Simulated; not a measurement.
Runs of the program on HfB. Symmetry: Fm-3m, No. 225, cubic system. Conventional cell: a = 4.620 Å, b = 4.620 Å, c = 4.620 Å, α = 90.00°, β = 90.00°, γ = 90.00°. Around Hf (site symmetry m-3m) lie 6 B at 2.31 Å. Around B (site symmetry m-3m) lie 6 Hf at 2.31 Å.

| task | level | spin | cell | k mesh | cutoff (eV) | points for each segment of the path | gap on the mesh (eV) | pressure (GPa) | relaxed volume (Å³/atom) |
| --- | --- | --- | --- | --- | --- | --- | --- | --- | --- |
| band structure | revPBE | off | as given | 10 × 10 × 10 | 420 | 14 | none | 32.5 | - |
| relaxation of cell and atoms | BLYP | off | relaxed | 10 × 10 × 10 | 420 | - | none | 0.0 | 14.59 |
| relaxation of cell and atoms | revPBE | off | relaxed | 10 × 10 × 10 | 420 | - | none | 0.0 | 14.33 |
| band structure | PBEsol | SOC, no magnetisation | as given | 7 × 7 × 7 | 420 | 14 | none | (a) | - |
| relaxation of cell and atoms | RPBE | off | relaxed | 10 × 10 × 10 | 420 | - | none | 0.0 | 14.41 |
| band structure | RPBE | off | as given | 10 × 10 × 10 | 420 | 14 | none | 33.5 | - |
| band structure | BLYP | off | as given | 10 × 10 × 10 | 420 | 14 | none | 36.4 | - |
| band structure | r2SCAN | SOC, no magnetisation | as given | 7 × 7 × 7 | 500 | 14 | none | (b) | - |

Alike in all rows: potentials or basis built-in PAW; smearing fermi-dirac 0.05 eV.

**Question.** Fill in the values left out.

**Answer.** (a) 22.2; (b) 28.0.

Caveats: the PAW data sets come from PBE, with cores solved anew for the run's functional, which leaves a small shift of forces and pressure; the pressure on the cell as given is tens of GPa (some runs); spin-orbit coupling is left out, which moves the levels of the heavy elements (some runs); the volume moved by over 15 % (some runs); the plane-wave basis is chosen anew once the cell has moved, so the energies of steps on either side of that aren't comparable (some runs); so large a pressure means that the cell lies far from this level's equilibrium, or that cutoff or potentials fall short (some runs); the volume moved by +18 % from the deposited cell, more than functionals usually miss (some runs).

A k mesh can miss the band edges, and rows without SOC leave out spin-orbit coupling on Hf.

A gap of «none» marks a metal or a gap under the smearing width.

Runs at the PBE level aren't shown here.

Time and hardware: 8 timed runs behind this (inputs of 2 atoms) took 1.1 to 12 s of wall time each (median 4.4 s), on 2 threads of Intel Xeon 6975P-C (Granite Rapids). Among them: RPBE band structure, 1.1 s; revPBE band structure, 1.2 s; revPBE cell relaxation, 4.3 s; RPBE cell relaxation, 4.5 s; PBEsol band structure with spin-orbit coupling, 6.8 s; r2SCAN band structure with spin-orbit coupling, 12 s. Launch command: `dft run input.yaml --threads 2 --pin off --max-ram 5632MiB --backend cpu --events-out ev --progress --plain --runs-dir out`. Each time covers all that its run computed. The hosts were shared, and the program was a development build.
